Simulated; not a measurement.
# Rh: substituted relatives

The structure type of Rh is kept and its elements are changed: Rh → Ir; Rh → Ru. Wanted are volume, gap and formation energy of each.

Method: DFT PBE, scalar-relativistic, plane waves, PAW.

1 further run of the same task is left out (set aside as unsound or not needed).

### Step 1. The structure to begin with

The structure is hexagonal, space group P6_3/mmc (No. 194). The conventional cell has a = 2.711 Å, b = 2.711 Å, c = 8.843 Å, α = 90.00°, β = 90.00°, γ = 120.00°. Around Rh (site symmetry -3m) lie 12 Rh at 2.71 Å. Rh (site symmetry -6m2) has 12 Rh at 2.71 Å as nearest neighbours.

As a file:

```
CELL_PARAMETERS angstrom
2.71091 0.00000 0.00000
-1.35546 2.34772 0.00000
0.00000 0.00000 8.84266
ATOMIC_POSITIONS crystal
Rh 0.00000 0.00000 0.00000
Rh 0.33333 0.66667 0.25000
Rh 0.00000 0.00000 0.50000
Rh 0.66667 0.33333 0.75000
```

It goes back to an entry of the Materials Project, which need not be the stable form.

It is the result of an earlier relaxation at this level (volume 14.07 Å³/atom; gap on the mesh: none (metal)).

### Step 2. Swap Rh → Ir

The start of Ir: fractional positions of relaxed Rh, cell scaled by 0.995, a guess from tabulated radii.

### Step 3. A first look at the start (Ir)

The input, input.yaml:

```yaml
crystal:
  lattice:
    - [2.697916938, 0.0, 0.0]
    - [-1.348958469, 2.3364646056, 0.0]
    - [0.0, 0.0, 8.8002755806]
  atoms:
    - { symbol: Ir, position: [0.0, 0.0, 0.0] }
    - { symbol: Ir, position: [0.3333333333, 0.6666666667, 0.25] }
    - { symbol: Ir, position: [0.0, 0.0, 0.5] }
    - { symbol: Ir, position: [0.6666666667, 0.3333333333, 0.75] }
basis:
  ecutwfc: 420
kpoints:
  mp_grid: { grid: [6, 6, 2] }
hamiltonian:
  xc: pbe
scf:
  occupations: { method: gaussian, width: 0.1 }
output:
  forces: true
  stress: true
  eigenvalues: true
```

Run with:

```bash
dft run input.yaml --threads 1 --pin off --max-ram 2560MiB --backend cpu --events-out ev --progress --plain --runs-dir out
```

Output (excerpt; [...] marks lines left out):

```text
Warning: RAYON_NUM_THREADS=1 ignored (pool sized by the plan → 1); use --threads N
[...]
Pseudopotentials: kind: paw
Pseudopotential: Ir, paw, valence charge 17, recommended cutoff 420 eV (normal), Ir.paw
Functional definition: PBE
[...]
Crystal: 4 atoms, lattice volume = 55.473 Å³
Basis set: ecut = 420 eV, 1091 PW (Γ), exchange–correlation on 40×40×120 points (8 copies of the dense FFT grid, shifted against one another)
Bands: 41, of which v1, the nominal top of the filled ones, is band 34 counted from 1 (33 counted from 0)
Symmetry: 24 space group operations
Space group: P63/mmc (ITA 194), of the structure as read, at distance tolerance 3.8e-5 Å
k-points: 14 of 72
[...]
SCF converged after 6 iterations
Free energy (F): -47740.775976 eV
[...]
E sigma→0 (E₀):  -47740.753440 eV
Entropy (-TS):   -0.045072 eV (-11.268 meV/atom)
Fermi energy:    26.416788 eV
[...]
--- Forces (eV/Å), atoms counted from 1 ---
  atom   1  Ir    -0.00000000    -0.00000000     0.00000000
  atom   2  Ir     0.00000000    -0.00000000     0.00000000
  atom   3  Ir    -0.00000000     0.00000000    -0.00000000
  atom   4  Ir     0.00000000     0.00000000     0.00000000
[...]
--- Stress (GPa, compression-positive) ---
       21.980563       0.000000       0.000000
       -0.000000      21.980563       0.000000
        0.000000       0.000000      12.917178
  P = ⅓ Tr σ = 18.9594 GPa (189.594 kbar)
--- Band table (eV; the first three rows and the last of 14) ---
[...]
```

Run time: 1.5 s. Hardware: 1 thread of Arm Neoverse V1, shared host; peak memory 0.3 GiB.

Read-out: pressure 19.0 GPa, largest force 0.00 eV/Å, gap on this mesh none (metal). Stress or forces are large, so a loose relaxation on a coarse mesh comes first.

### Step 4. A loose first relaxation (Ir)

input.yaml: that of step 3 with these lines changed.

```diff
@@ -13,3 +13,3 @@
 kpoints:
-  mp_grid: { grid: [6, 6, 2] }
+  mp_grid: { grid: [12, 12, 2] }
 hamiltonian:
@@ -22 +22,6 @@
   eigenvalues: true
+relax:
+  adjacent_minimum: "off"
+  f_tol: 0.05
+  max_steps: 60
+  cell: { stress_tol: 0.5 }
```

Run with:

```bash
dft run input.yaml --threads 1 --pin off --max-ram 2560MiB --backend cpu --events-out ev --progress --plain --runs-dir out
```

Output:

```text
Warning: RAYON_NUM_THREADS=1 ignored (pool sized by the plan → 1); use --threads N
Engine: dft, aarch64-unknown-linux-gnu
[... 3 set-up lines as earlier in the session ...]
  parameter kappa = 0.804
  parameter beta = 0.06672455060314922
  exchange = pbe_x(kappa = kappa, mu = beta*pi^2/3)
  correlation = pbe_c(beta = beta)
Crystal: 4 atoms, lattice volume = 55.473 Å³
Basis set: ecut = 420 eV, 1091 PW (Γ), exchange–correlation on 40×40×120 points (8 copies of the dense FFT grid, shifted against one another)
Bands: 41, of which v1, the nominal top of the filled ones, is band 34 counted from 1 (33 counted from 0)
[... 2 set-up lines as earlier in the session ...]
k-points: 38 of 288
Non-local potential: Ir, projectors of the file, l = 0: 3, l = 1: 2, l = 2: 2, l = 3: 1
PAW form: soft (Blöchl's): semilocal exchange-correlation on the pseudo side does not see the compensation charge
PAW one-centre angular grid: Ir, 590 points (default); XC on 64 Gauss nodes
Initial density: superposition of atomic densities (neutral atoms: chi_scale 0, normalization atom), corrected by the library's trained network
Initial wavefunctions: pseudopotential atomic-orbital guess
Functional: x = pbe(κ = 0.804, μ = 0.2195149727645171), c = pbe(β = 0.06672455060314922)
SCF iter   1: F=—  HF=-47740.955018 eV  |F-HF|=—  |Δ(HF+E_count)|=         —  Δρ=8.26e-3  dr2=1.02e-2  ethr=1.77e-3  ⟨swp⟩=5.6  Hψ=5259  notcnv=0  defer=4
preconditioner: auto → Kerker (q_TF=auto, 2.822 Å⁻¹)  [metal: Δε(μ)=0.046 eV  Ē_g=7.418 eV  σ=0.100 eV  W_gap=0.25  n_scr=24 (ndim 8)  ℏωp=29.9 eV  f_vac=0.000  D(μ)=3.08/eV (n_scr^D=38)]
SCF iter   2: F=—  HF=-47740.959806 eV  |F-HF|=—  |Δ(HF+E_count)|=   4.79e-3  Δρ=4.62e-3  dr2=3.45e-3  ethr=1.51e-5  ⟨swp⟩=2.0  Hψ=2338  notcnv=0  defer=4
SCF iter   3: F=—  HF=-47740.961423 eV  |F-HF|=—  |Δ(HF+E_count)|=   1.62e-3  Δρ=4.03e-4  dr2=6.02e-5  ethr=5.08e-6  ⟨swp⟩=2.3  Hψ=2112  notcnv=0  defer=4
SCF iter   4: F=—  HF=-47740.961382 eV  |F-HF|=—  |Δ(HF+E_count)|=   4.09e-5  Δρ=7.93e-5  dr2=4.71e-6  ethr=8.85e-8  ⟨swp⟩=2.5  Hψ=2472  notcnv=0  defer=4
SCF iter   5: F=—  HF=-47740.961382 eV  |F-HF|=—  |Δ(HF+E_count)|=   4.30e-7  Δρ=2.23e-5  dr2=4.06e-7  ethr=6.93e-9  ⟨swp⟩=1.5  Hψ=1764  notcnv=0  defer=4
SCF iter   6: F=-47740.961382 eV  HF=-47740.961382 eV  |F-HF|=9.09e-9  |Δ(HF+E_count)|=   4.18e-8  Δρ=4.17e-6  dr2=1.41e-8  ethr=1.47e-10  ⟨swp⟩=6.3  Hψ=5468  notcnv=0
SCF 1 converged in 6 iterations: F = -47740.961382 eV  dr2 = 1.41e-8
relax step   1: F+E_penalty+E_count = -47740.96138173 eV  Δ(F+E_penalty+E_count) = +0.000e0 eV  max|allowed force component| = 1.110e-16 eV/Å  Δτ_max = 0.0000 Å  P = +18.037 GPa  Ω = 55.473 Å³  (6 SCF iters, dr2 threshold 1.00e-7 eV, accepted)
Crystal: 4 atoms, lattice volume = 63.003 Å³
Basis set: ecut = 420 eV, 1255 PW (Γ), exchange–correlation on 40×40×120 points (8 copies of the dense FFT grid, shifted against one another)
Initial density: handed on by an earlier stage of this run
Initial wavefunctions: those handed on with the density
iter 1 solved again at ethr=2.66e-5 eV; its pass at ethr=3.10e-3 eV (dr2=1.81e-2 eV) is discarded
SCF iter   1: F=—  HF=-47740.724407 eV  |F-HF|=—  |Δ(HF+E_count)|=         —  Δρ=6.41e-3  dr2=1.90e-2  ethr=2.66e-5  ⟨swp⟩=1.2  Hψ=6693  notcnv=0
preconditioner: auto → Kerker (q_TF=auto, 2.763 Å⁻¹)  [metal: Δε(μ)=0.057 eV  Ē_g=6.265 eV  σ=0.100 eV  W_gap=0.29  n_scr=26 (ndim 8)  ℏωp=28.1 eV  f_vac=0.000  D(μ)=4.10/eV (n_scr^D=50)]
SCF iter   2: F=—  HF=-47740.721841 eV  |F-HF|=—  |Δ(HF+E_count)|=   2.57e-3  Δρ=3.64e-3  dr2=5.55e-3  ethr=2.66e-5  ⟨swp⟩=1.5  Hψ=1900  notcnv=0
SCF iter   3: F=—  HF=-47740.721322 eV  |F-HF|=—  |Δ(HF+E_count)|=   5.19e-4  Δρ=4.28e-4  dr2=4.71e-5  ethr=8.16e-6  ⟨swp⟩=2.0  Hψ=2214  notcnv=0
SCF iter   4: F=—  HF=-47740.721325 eV  |F-HF|=—  |Δ(HF+E_count)|=   3.30e-6  Δρ=6.67e-5  dr2=2.43e-6  ethr=6.92e-8  ⟨swp⟩=2.5  Hψ=2882  notcnv=0
iter 5 did not close the SCF: its close was put off for the readings that it lacked (scf_convergence_deferred on its scf_iter line)
SCF iter   5: F=-47740.721325 eV  HF=-47740.721325 eV  |F-HF|=6.96e-8  |Δ(HF+E_count)|=   1.25e-7  Δρ=1.60e-5  dr2=1.57e-7  ethr=3.58e-9  ⟨swp⟩=2.4  Hψ=2480  notcnv=0
SCF iter   6: F=-47740.721325 eV  HF=-47740.721325 eV  |F-HF|=5.88e-9  |Δ(HF+E_count)|=   2.12e-8  Δρ=3.48e-6  dr2=1.07e-8  ethr=2.31e-10  ⟨swp⟩=1.9  Hψ=4664  notcnv=0
SCF 2 converged in 6 iterations: F = -47740.721325 eV  dr2 = 1.07e-8
relax step   2: F+E_penalty+E_count = -47740.72132507 eV  Δ(F+E_penalty+E_count) = +2.401e-1 eV  max|allowed force component| = 3.701e-17 eV/Å  Δτ_max = 0.0000 Å  P = -22.739 GPa  Ω = 63.003 Å³  energy of the carried Pulay correction = -4.131e-3 eV  (6 SCF iters, dr2 threshold 4.00e-7 eV, rejected (line search))
Crystal: 4 atoms, lattice volume = 58.570 Å³
Basis set: ecut = 420 eV, 1151 PW (Γ), exchange–correlation on 40×40×120 points (8 copies of the dense FFT grid, shifted against one another)
iter 1 solved again at ethr=9.11e-6 eV; its pass at ethr=3.10e-3 eV (dr2=6.20e-3 eV) is discarded
SCF iter   1: F=—  HF=-47741.099086 eV  |F-HF|=—  |Δ(HF+E_count)|=         —  Δρ=3.94e-3  dr2=6.72e-3  ethr=9.11e-6  ⟨swp⟩=2.4  Hψ=7708  notcnv=0
preconditioner: auto → Kerker (q_TF=auto, 2.797 Å⁻¹)  [metal: Δε(μ)=0.053 eV  Ē_g=6.914 eV  σ=0.100 eV  W_gap=0.28  n_scr=24 (ndim 8)  ℏωp=29.1 eV  f_vac=0.000  D(μ)=3.47/eV (n_scr^D=38)]
SCF iter   2: F=—  HF=-47741.097808 eV  |F-HF|=—  |Δ(HF+E_count)|=   1.28e-3  Δρ=2.19e-3  dr2=1.88e-3  ethr=9.11e-6  ⟨swp⟩=2.1  Hψ=2235  notcnv=0
SCF iter   3: F=—  HF=-47741.097483 eV  |F-HF|=—  |Δ(HF+E_count)|=   3.25e-4  Δρ=2.49e-4  dr2=1.35e-5  ethr=2.76e-6  ⟨swp⟩=2.0  Hψ=2229  notcnv=0
SCF iter   4: F=—  HF=-47741.097448 eV  |F-HF|=—  |Δ(HF+E_count)|=   3.54e-5  Δρ=3.16e-5  dr2=3.87e-7  ethr=1.99e-8  ⟨swp⟩=2.2  Hψ=2611  notcnv=0
SCF iter   5: F=—  HF=-47741.097456 eV  |F-HF|=—  |Δ(HF+E_count)|=   8.12e-6  Δρ=5.66e-6  dr2=1.64e-8  ethr=5.70e-10  ⟨swp⟩=2.2  Hψ=2308  notcnv=0
SCF iter   6: F=-47741.097456 eV  HF=-47741.097456 eV  |F-HF|=3.06e-10  |Δ(HF+E_count)|=   3.05e-9  Δρ=1.36e-6  dr2=1.01e-9  ethr=5.88e-12  ⟨swp⟩=4.0  Hψ=4995  notcnv=0
SCF 3 converged in 6 iterations: F = -47741.097456 eV  dr2 = 1.01e-9
relax step   3: F+E_penalty+E_count = -47741.09745600 eV  Δ(F+E_penalty+E_count) = -1.361e-1 eV  max|allowed force component| = 1.965e-17 eV/Å  Δτ_max = 0.0000 Å  P = -2.693 GPa  Ω = 58.570 Å³  energy of the carried Pulay correction = -1.765e-3 eV  (6 SCF iters, accepted)
Crystal: 4 atoms, lattice volume = 58.114 Å³
iter 1 solved again at ethr=5.10e-8 eV; its pass at ethr=3.10e-3 eV (dr2=3.47e-5 eV) is discarded
SCF iter   1: F=—  HF=-47741.101699 eV  |F-HF|=—  |Δ(HF+E_count)|=         —  Δρ=3.74e-4  dr2=5.28e-5  ethr=5.10e-8  ⟨swp⟩=3.6  Hψ=7886  notcnv=0
preconditioner: auto → Kerker (q_TF=auto, 2.801 Å⁻¹)  [metal: Δε(μ)=0.050 eV  Ē_g=6.979 eV  σ=0.100 eV  W_gap=0.27  n_scr=24 (ndim 8)  ℏωp=29.2 eV  f_vac=0.000  D(μ)=3.44/eV (n_scr^D=38)]
SCF iter   2: F=—  HF=-47741.101652 eV  |F-HF|=—  |Δ(HF+E_count)|=   4.69e-5  Δρ=2.13e-4  dr2=1.55e-5  ethr=5.10e-8  ⟨swp⟩=2.6  Hψ=2235  notcnv=0
iter 3 did not close the SCF: its close was put off for the readings that it lacked (scf_convergence_deferred on its scf_iter line)
SCF iter   3: F=-47741.101651 eV  HF=-47741.101651 eV  |F-HF|=1.28e-8  |Δ(HF+E_count)|=   8.68e-7  Δρ=2.29e-5  dr2=1.29e-7  ethr=2.28e-8  ⟨swp⟩=2.0  Hψ=2234  notcnv=0
iter 4 did not close the SCF: its close was put off for the readings that it lacked (scf_convergence_deferred on its scf_iter line)
SCF iter   4: F=-47741.101651 eV  HF=-47741.101651 eV  |F-HF|=5.68e-10  |Δ(HF+E_count)|=   2.52e-8  Δρ=3.32e-6  dr2=5.08e-9  ethr=1.90e-10  ⟨swp⟩=2.4  Hψ=2831  notcnv=0
iter 5 did not close the SCF: its close was put off for the readings that it lacked (scf_convergence_deferred on its scf_iter line)
SCF iter   5: F=-47741.101651 eV  HF=-47741.101651 eV  |F-HF|=1.09e-10  |Δ(HF+E_count)|=  3.78e-10  Δρ=5.92e-7  dr2=2.44e-10  ethr=7.47e-12  ⟨swp⟩=2.6  Hψ=2423  notcnv=0
SCF iter   6: F=-47741.101651 eV  HF=-47741.101651 eV  |F-HF|=1.46e-11  |Δ(HF+E_count)|=  2.18e-11  Δρ=1.55e-7  dr2=1.62e-11  ethr=1.00e-12  ⟨swp⟩=1.0  Hψ=3268  notcnv=0
SCF 4 converged in 6 iterations: F = -47741.101651 eV  dr2 = 1.62e-11
relax step   4: F+E_penalty+E_count = -47741.10165123 eV  Δ(F+E_penalty+E_count) = -4.195e-3 eV  max|allowed force component| = 1.480e-16 eV/Å  Δτ_max = 0.0000 Å  P = -0.042 GPa  Ω = 58.114 Å³  energy of the carried Pulay correction = -1.510e-3 eV  (6 SCF iters, dr2 threshold 4.00e-7 eV, accepted)
Initial wavefunctions: pseudopotential atomic-orbital guess (no wavefunctions were taken with the density)
iter 1 solved again at ethr=3.36e-8 eV; its pass at ethr=3.10e-3 eV (dr2=2.29e-5 eV) is discarded
SCF iter   1: F=—  HF=-47741.102672 eV  |F-HF|=—  |Δ(HF+E_count)|=         —  Δρ=4.16e-4  dr2=3.72e-6  ethr=3.36e-8  ⟨swp⟩=3.3  Hψ=8960  notcnv=0
preconditioner: auto → Kerker (q_TF=auto, 2.801 Å⁻¹)  [metal: Δε(μ)=0.050 eV  Ē_g=6.979 eV  σ=0.100 eV  W_gap=0.27  n_scr=24 (ndim 8)  ℏωp=29.2 eV  f_vac=0.000  D(μ)=3.45/eV (n_scr^D=38)]
SCF iter   2: F=—  HF=-47741.102746 eV  |F-HF|=—  |Δ(HF+E_count)|=   7.41e-5  Δρ=2.13e-4  dr2=9.72e-7  ethr=5.47e-9  ⟨swp⟩=1.0  Hψ=1561  notcnv=0
iter 3 did not close the SCF: its close was put off for the readings that it lacked (scf_convergence_deferred on its scf_iter line)
SCF iter   3: F=-47741.102786 eV  HF=-47741.102786 eV  |F-HF|=9.53e-10  |Δ(HF+E_count)|=   4.00e-5  Δρ=3.04e-6  dr2=1.38e-9  ethr=1.43e-9  ⟨swp⟩=3.0  Hψ=2837  notcnv=0
iter 4 did not close the SCF: its close was put off for the readings that it lacked (scf_convergence_deferred on its scf_iter line)
SCF iter   4: F=-47741.102786 eV  HF=-47741.102786 eV  |F-HF|=7.28e-12  |Δ(HF+E_count)|=   1.19e-9  Δρ=4.80e-7  dr2=5.92e-11  ethr=2.03e-12  ⟨swp⟩=2.1  Hψ=2475  notcnv=0
iter 5 did not close the SCF: its close was put off for the readings that it lacked (scf_convergence_deferred on its scf_iter line)
SCF iter   5: F=-47741.102786 eV  HF=-47741.102786 eV  |F-HF|=0.00e0  |Δ(HF+E_count)|=  2.18e-11  Δρ=1.19e-7  dr2=5.06e-12  ethr=1.00e-12  ⟨swp⟩=1.0  Hψ=1558  notcnv=0
iter 6 did not close the SCF: its close was put off for the readings that it lacked (scf_convergence_deferred on its scf_iter line)
SCF iter   6: F=-47741.102786 eV  HF=-47741.102786 eV  |F-HF|=1.46e-11  |Δ(HF+E_count)|=  1.46e-11  Δρ=1.36e-8  dr2=7.43e-14  ethr=1.00e-12  ⟨swp⟩=1.0  Hψ=1558  notcnv=0
SCF iter   7: F=-47741.102786 eV  HF=-47741.102786 eV  |F-HF|=7.28e-12  |Δ(HF+E_count)|=    0.00e0  Δρ=4.05e-9  dr2=8.29e-15  ethr=1.00e-12  ⟨swp⟩=1.0  Hψ=3268  notcnv=0
SCF 5 converged in 7 iterations: F = -47741.102786 eV  dr2 = 8.29e-15
relax step   5: F+E_penalty+E_count = -47741.10278587 eV  Δ(F+E_penalty+E_count) = -1.135e-3 eV  max|allowed force component| = 1.272e-16 eV/Å  Δτ_max = 0.0000 Å  P = -0.084 GPa  Ω = 58.114 Å³  stress off target by 9.05e-2 GPa  SCF on the basis re-selected at this cell (its energy is not comparable with the rows above)  (7 SCF iters)
basis re-selected at this cell: Δ(F+E_penalty+E_count) = -1.135e-3 eV, ΔP = -0.042 GPa vs the last step (what re-selecting the basis moved, of the pressure what is left beyond the Pulay correction that the steps carried, after the strain that the cell walked since its last selection, with what the two solves' SCF thresholds leave and, on support functions, any second-order correction that the steps lacked; it is no measure of the basis error at this ecutwfc). This SCF's stress stands 9.05e-2 GPa from its target on what of the cell is left free (relax.cell.stress_tol is 5.00e-1 GPa) and its largest allowed force component is 1.27e-16 eV/Å (relax.f_tol is 5.00e-2 eV/Å): within both
SCF converged after 7 iterations
Free energy (F): -47741.102786 eV
Harris-Foulkes:  -47741.102786 eV  (|F-HF|=7.28e-12)
Internal energy: -47741.085547 eV  (E = F + TS)
E sigma→0 (E₀):  -47741.094167 eV
Entropy (-TS):   -0.017239 eV (-4.310 meV/atom)
Fermi energy:    24.980327 eV
--- Per-component energies (eV) ---
  E_band       = -378.985501
  E_kinetic    = 2489.599148
  E_local      = -4377.282759  (includes V_loc(G=0)·N_el)
  E_nonlocal   = 290.035159
  E_hartree    = 1672.588866
  E_xc         = -1071.212107
  E_vxc        = -1199.504391  (∫ρ·V_xc dr)
  E_paw        = -36893.284900  (= ΣΔE_a)
  E_vpaw       = -927.010610  (= ΣTr[D̂ρ^β])
  E_aug_tail   = 0.000220  (compensation charges beyond the density's cutoff)
  E_ewald      = -9851.529174
  E_smearing   = -0.017239  (= −TS)
  E_closure    = -0.000000  (closes the sum)
  Σ components = -47741.102786   (vs F -47741.102786, Δ=0.00e0)
--- Forces (eV/Å), atoms counted from 1 ---
  atom   1  Ir     0.00000000     0.00000000    -0.00000000
  atom   2  Ir    -0.00000000    -0.00000000     0.00000000
  atom   3  Ir     0.00000000     0.00000000     0.00000000
  atom   4  Ir    -0.00000000     0.00000000     0.00000000
  max |Σ_I F_I| component: 2.78e-17 eV/Å
--- Stress (GPa, compression-positive) ---
       -0.090502       0.000000       0.000000
        0.000000      -0.090502       0.000000
        0.000000       0.000000      -0.070501
  P = ⅓ Tr σ = -0.0838 GPa (-0.838 kbar)
--- Band table (eV; the first three rows and the last of 38) ---
  k-point 0: bands = ["-67.8226", "-67.8073", "-67.7655", "-67.7501", "-25.0635", "-24.7174", "-24.6987", "-24.4294", "-24.4294", "-24.3980", "-24.3980", "-24.3440", "-24.3440", "-24.3383", "-24.3121", "-24.3121", "14.1306", "16.3007", "16.3432", "17.1552", "20.7381", "20.7967", "21.1437", "21.1437", "21.2127", "21.2127", "21.2591", "21.6557", "21.6557", "21.8155", "21.8155", "23.2507", "23.2507", "23.9594", "23.9594", "24.2946", "24.6618", "24.6618", "25.6640", "25.6640", "31.9586"]
  k-point 1: bands = ["-67.8160", "-67.8160", "-67.7568", "-67.7568", "-24.9609", "-24.9609", "-24.4481", "-24.4481", "-24.4165", "-24.4165", "-24.4165", "-24.4165", "-24.3252", "-24.3252", "-24.3252", "-24.3252", "14.7938", "14.7938", "17.1282", "17.1282", "20.9622", "20.9622", "21.3207", "21.3207", "21.3207", "21.3207", "21.5223", "21.5223", "21.5223", "21.5223", "22.3930", "22.3930", "23.6410", "23.6410", "23.6410", "23.6410", "25.1896", "25.1896", "25.1896", "25.1896", "34.7645"]
  k-point 2: bands = ["-67.8193", "-67.8047", "-67.7630", "-67.7483", "-25.0480", "-24.7206", "-24.7041", "-24.4655", "-24.4408", "-24.4250", "-24.4069", "-24.3729", "-24.3529", "-24.3497", "-24.3445", "-24.3185", "14.3966", "16.5500", "16.5916", "17.3951", "20.4153", "20.6225", "20.9888", "21.0259", "21.1513", "21.3379", "21.3693", "21.7161", "21.8698", "21.9128", "22.0128", "22.7943", "23.0255", "23.4123", "24.0626", "24.2840", "24.6268", "24.7433", "25.7036", "26.9561", "31.8728"]
  k-point 37: bands = ["-67.7645", "-67.7645", "-67.7228", "-67.7228", "-24.8711", "-24.8711", "-24.8640", "-24.8640", "-24.7433", "-24.7433", "-24.7235", "-24.7235", "-24.5278", "-24.5278", "-24.5154", "-24.5154", "18.6818", "18.6818", "19.1805", "19.1805", "19.6550", "19.6550", "19.9856", "19.9856", "20.9952", "20.9952", "21.0080", "21.0080", "22.7711", "22.7711", "23.6632", "23.6632", "25.2447", "25.2447", "25.5332", "25.5332", "30.2003", "30.2003", "30.8617", "30.8617", "31.4671"]
--- Relaxed structure (4 steps of the walk, 3 accepted, 1 SCFs on fresh bases) ---
  F+E_penalty+E_count = -47741.10278587 eV   max|allowed force component| = 1.272e-16 eV/Å   (the final SCF, on the basis selected at the relaxed cell)
  cell:  # Å, volume = 58.1135 Å³
    - [2.742458532988438, 0.0, 0.0]
    - [-1.371229266494219, 2.375038758393391, 0.0]
    - [0.0, 0.0, 8.922086138865405]
  atoms:
    - { symbol: Ir, position: [-4.312343589482537e-35, -8.178525846757237e-35, 0.0] }
    - { symbol: Ir, position: [0.33333333333333326, 0.6666666666666666, 0.24999999999999997] }
    - { symbol: Ir, position: [-4.206555039621957e-35, -8.264389635174636e-35, 0.49999999999999994] }
    - { symbol: Ir, position: [0.6666666666666667, 0.33333333333333326, 0.7499999999999999] }
```

Wall time 21 s (1 thread of Arm Neoverse V1, shared host); peak memory 0.35 GiB.

The steps of the relaxation:

| step | energy from step 1 (eV/cell) | largest force component (eV/Å) | pressure (GPa) | volume (Å³) |
| --- | --- | --- | --- | --- |
| 1 | 0.0000 | 0.0000 | 18.04 | 55.47 |
| 2 | 0.2401 | 0.0000 | -22.74 | 63.00 |
| 3 | -0.1361 | 0.0000 | -2.69 | 58.57 |
| 4 | -0.1403 | 0.0000 | -0.04 | 58.11 |
| 5 | -0.1414 | 0.0000 | -0.08 | 58.11 |

Step 1 is the start. Step 5 repeats the geometry before it on a plane-wave basis chosen anew for that cell, so its energy need not be comparable with the rows above. Step 2 was tried and not accepted.

|  | before | after | change |
| --- | --- | --- | --- |
| a (Å) | 2.698 | 2.742 | +1.7 % |
| b (Å) | 2.698 | 2.742 | +1.7 % |
| c (Å) | 8.800 | 8.922 | +1.4 % |
| volume (Å³/atom) | 13.87 | 14.53 | +4.8 % |
| shortest distance (Å) | 2.696 | 2.735 | +1.5 % |
| space group (0.01 Å) | P6_3/mmc | P6_3/mmc | same |

Forces and stress were held to the start's 24 operations: a distortion of lower symmetry was not tested.

[end of part 1 of 3]
